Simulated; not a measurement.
**Th: stress in a strained cell**

Aim: deform Th (xy engineering shear strain of -3 %) and compute stress, forces and field gradients with LAPW, PAW and all-electron datasets made for the crystal.

Computed with an electronic-structure code (DFT PBE, scalar-relativistic, unless a step's input says otherwise).

**1. The system as given**

Symmetry: Fm-3m, No. 225, cubic system. The conventional cell has a = 5.084 Å, b = 5.084 Å, c = 5.084 Å, α = 90.00°, β = 90.00°, γ = 90.00°. Th (site symmetry m-3m) is surrounded by 12 Th at 3.60 Å.

Coordinates:

```
Th
1.0
     0.00000    2.54215    2.54215
     2.54215    0.00000    2.54215
     2.54215    2.54215    0.00000
Th
1
Direct
  0.00000 0.00000 0.00000
```

**2. After the deformation**

Space group Fm-3m before, Immm after.

**3. LAPW, all electrons**

Contents of input.yaml:

```yaml
crystal:
  lattice:
    - [-0.03813225, 2.54215, 2.54215]
    - [2.54215, -0.03813225, 2.54215]
    - [2.50401775, 2.50401775, 0.0]
  atoms:
    - { symbol: Th, position: [0.0, 0.0, 0.0] }
kpoints:
  mp_grid: { grid: [14, 14, 14] }
scf:
  occupations: { method: fermi_dirac, width: 0.05 }
hamiltonian:
  xc: pbe
  pseudopotentials: { kind: all_electron, lapw: { basis_error: 0.001 } }
output:
  forces: true
  stress: true
  eigenvalues: true
```

The program printed, shortened:

```text
LAPW: plane waves up to 5.917 Å⁻¹, error target 1.0e-3 eV per atom; small_component_spin mean_spin; Th in spheres of 1.771 Å, 28 of its electrons in bands, Dirac shells []
[...]
Pseudopotentials: kind: all_electron
Pseudopotential: Th, LAPW, valence charge 28, Koelling and Harmon's equation, gaussian nucleus
Functional definition: PBE
[...]
Crystal: 1 atoms, lattice volume = 32.850 Å³
Basis set: ecut = 133.41103748745113 eV, 113 PW (Γ), exchange–correlation at level 2
Bands: 18, of which v1, the nominal top of the filled ones, is band 14 counted from 1 (13 counted from 0)
Symmetry: 8 space group operations
Space group: Immm (ITA 71), of the structure as read, at distance tolerance 3.2e-5 Å
k-points: 428 of 2744
[...]
SCF iter   1: F=—  HF=-719302.797619 eV  |F-HF|=—  |Δ(HF+E_count)|=         —  Δρ=8.27e-3  dr2=2.01e-2  ethr=7.10e-5  ⟨swp⟩=3.2  Hψ=53490  notcnv=0
[...]
SCF iter   8: F=-719302.798875 eV  HF=-719302.798875 eV  |F-HF|=1.80e-8  |Δ(HF+E_count)|=   3.66e-8  Δρ=8.10e-6  dr2=3.30e-8  ethr=1.12e-9  ⟨swp⟩=2.4  Hψ=25139  notcnv=0
[...]
SCF converged after 8 iterations
Free energy (F): -719302.798875 eV
[...]
E sigma→0 (E₀):  -719302.794630 eV
Entropy (-TS):   -0.008489 eV (-8.489 meV/atom)
Fermi energy:    20.594273 eV
[...]
--- Forces (eV/Å), atoms counted from 1 ---
  atom   1  Th     0.00000000     0.00000000     0.00000000
[...]
--- Stress (GPa, compression-positive) ---
       -1.126231       1.797878       0.000000
        1.797878      -1.126231      -0.000000
        0.000000      -0.000000      -1.273533
  P = ⅓ Tr σ = -1.1753 GPa (-11.753 kbar)
--- Band table (eV; the first three rows and the last of 428) ---
  k-point 0: bands = ["-162.6880", "-162.6858", "-162.6838", "-63.2856", "-63.2856", "-63.2717", "-63.2703", "-63.2689", "-18.9119", "4.1979", "4.2511", "4.3136", "15.8542", "21.1557", "21.6092", "21.8374", "22.1129", "22.2743"]
[...]
```

Wall time 24 s (1 thread, shared host).

Result: pressure -1.18 GPa; no gap.

**4. PAW with frozen cores**

Changes to input.yaml since step 3:

```diff
@@ -13,3 +13,3 @@
   xc: pbe
-  pseudopotentials: { kind: all_electron, lapw: { basis_error: 0.001 } }
+  pseudopotentials: { kind: paw }
 output:
@@ -18 +18,2 @@
   eigenvalues: true
+  efg: { contact_densities: true }
```

The program printed, shortened:

```text
Th: output.efg is read without spin–orbit coupling, which moves field gradients at and beside such atoms by some per cent and up to a factor of two; PAW files take it under magnetization.noncollinear and magnetization.spin_orbit
[...]
Pseudopotentials: kind: paw
Pseudopotential: Th, paw, valence charge 12, recommended cutoff 420 eV (normal)
[... 1 set-up line as earlier in the session ...]
[...]
Crystal: 1 atoms, lattice volume = 32.850 Å³
Basis set: ecut = 420 eV, 631 PW (Γ), exchange–correlation on 50×50×48 points (8 copies of the dense FFT grid, shifted against one another)
Bands: 10, of which v1, the nominal top of the filled ones, is band 6 counted from 1 (5 counted from 0)
[... 2 set-up lines as earlier in the session ...]
k-points: 428 of 2744
[...]
SCF converged after 6 iterations
Free energy (F): -13233.670981 eV
[...]
E sigma→0 (E₀):  -13233.666729 eV
Entropy (-TS):   -0.008503 eV (-8.503 meV/atom)
Fermi energy:    15.323367 eV
[...]
--- Forces (eV/Å), atoms counted from 1 ---
  atom   1  Th     0.00000000     0.00000000    -0.00000000
[...]
--- Stress (GPa, compression-positive) ---
       -1.189416       1.796817       0.000000
        1.796817      -1.189416       0.000000
        0.000000       0.000000      -1.336353
  P = ⅓ Tr σ = -1.2384 GPa (-12.384 kbar)
--- PAW observables at the nuclei: V_zz in 10²¹ V/m², potentials from the cell's mean, atoms counted from 1 ---
  atom   1  Th V_zz =    +3.786087   η = 0.9556   by run symmetry: allowed
            electrostatic potential = -20421.963080 V   contact ρ = 31075043.387914 e/Å³
--- Band table (eV; the first three rows and the last of 428) ---
  k-point 0: bands = ["-24.1902", "-1.0758", "-1.0225", "-0.9600", "10.5852", "15.8798", "16.3424", "16.5708", "16.8464", "16.9951"]
[...]
```

It took 7.3 s on 1 thread, shared host.

This run gives: pressure -1.24 GPa; no gap; Vzz Th 3.79 (η = 0.96) (10²¹ V/m²).

**5. Datasets made for this crystal**

Changes to input.yaml since step 4:

```diff
@@ -13,3 +13,3 @@
   xc: pbe
-  pseudopotentials: { kind: paw }
+  pseudopotentials: { kind: all_electron, datasets: crystal }
 output:
```

The program printed, shortened:

```text
[...]
band count auto-derived: 18 (N_el = 12.0; filled up to band 6; 10 by the electrons, moments and atoms)
Th: output.efg is read without spin–orbit coupling, which moves field gradients at and beside such atoms by some per cent and up to a factor of two; PAW files take it under magnetization.noncollinear and magnetization.spin_orbit
[...]
[... 1 set-up line as earlier in the session ...]
Pseudopotential: Th, paw, valence charge 12, recommended cutoff 280 eV (normal), Koelling and Harmon's equation, gaussian nucleus
[... 1 set-up line as earlier in the session ...]
[...]
Crystal: 1 atoms, lattice volume = 32.850 Å³
Basis set: ecut = 280 eV, 335 PW (Γ), exchange–correlation on 40×40×40 points (8 copies of the dense FFT grid, shifted against one another)
Bands: 18, of which v1, the nominal top of the filled ones, is band 6 counted from 1 (5 counted from 0)
[... 1 set-up line as earlier in the session ...]
[...]
Fermi energy:    20.594221 eV
[...]
  The terms above E_closure are by the made datasets' own strengths, without shells solved beside the bands.
--- Forces (eV/Å), atoms counted from 1 ---
  atom   1  Th     0.00000000     0.00000000     0.00000000
[...]
--- Stress (GPa, compression-positive) ---
       -1.128632       1.797537       0.000000
        1.797537      -1.128632      -0.000000
        0.000000      -0.000000      -1.275862
  P = ⅓ Tr σ = -1.1777 GPa (-11.777 kbar)
--- PAW observables at the nuclei: V_zz in 10²¹ V/m², potentials from the cell's mean, atoms counted from 1 ---
  atom   1  Th V_zz =    +3.705222   η = 0.9520   by run symmetry: allowed
            electrostatic potential = -20422.162520 V   contact ρ = 31047504.828520 e/Å³
--- Band table (eV; the first three rows and the last of 428) ---
  k-point 0: bands = ["-18.9116", "4.1981", "4.2512", "4.3137", "15.8542", "21.1551", "21.6091", "21.8373", "22.1128", "22.2741", "22.3471", "22.4211", "24.0122", "24.0534", "24.0946", "25.1564"]
[...]
```

Run time: 31 s. Hardware: 1 thread, shared host.

Read from it: pressure -1.18 GPa; no gap; Vzz Th 3.71 (η = 0.95) (10²¹ V/m²).

**6. Stress and forces compared**

Stress (GPa, compression positive):

| method | xx | yy | zz | yz | xz | xy |
| --- | --- | --- | --- | --- | --- | --- |
| LAPW | -1.13 | -1.13 | -1.27 | 0.00 | 0.00 | 1.80 |
| PAW | -1.19 | -1.19 | -1.34 | 0.00 | 0.00 | 1.80 |
| crystal datasets | -1.13 | -1.13 | -1.28 | 0.00 | 0.00 | 1.80 |

```
          method  pressure (GPa)  Vzz Th (10²¹ V/m²)  SCF cycles, all passes   time
            LAPW           -1.18                   –                       8   24 s
             PAW           -1.24                3.79                       6  7.3 s
crystal datasets           -1.18                3.71                       9   31 s
```

**7. Results**

| quantity | value |
| --- | --- |
| pressure | LAPW -1.18, PAW -1.24, crystal datasets -1.18 GPa |
| largest shear or deviatoric stress (LAPW) | 1.80 GPa |

What this shows: The largest part of the stress beyond the pressure is 1.80 GPa in size, in the xy component. No run of the undeformed cell stands beside it, so the pressure holds what the given cell had before the change. PAW: stress within 0.06 GPa of LAPW. Crystal datasets: stress within 0.01 GPa of LAPW. Spin-orbit coupling is left out, though the cell holds Th; in elements this heavy it can shift bands and gaps by tenths of an eV.
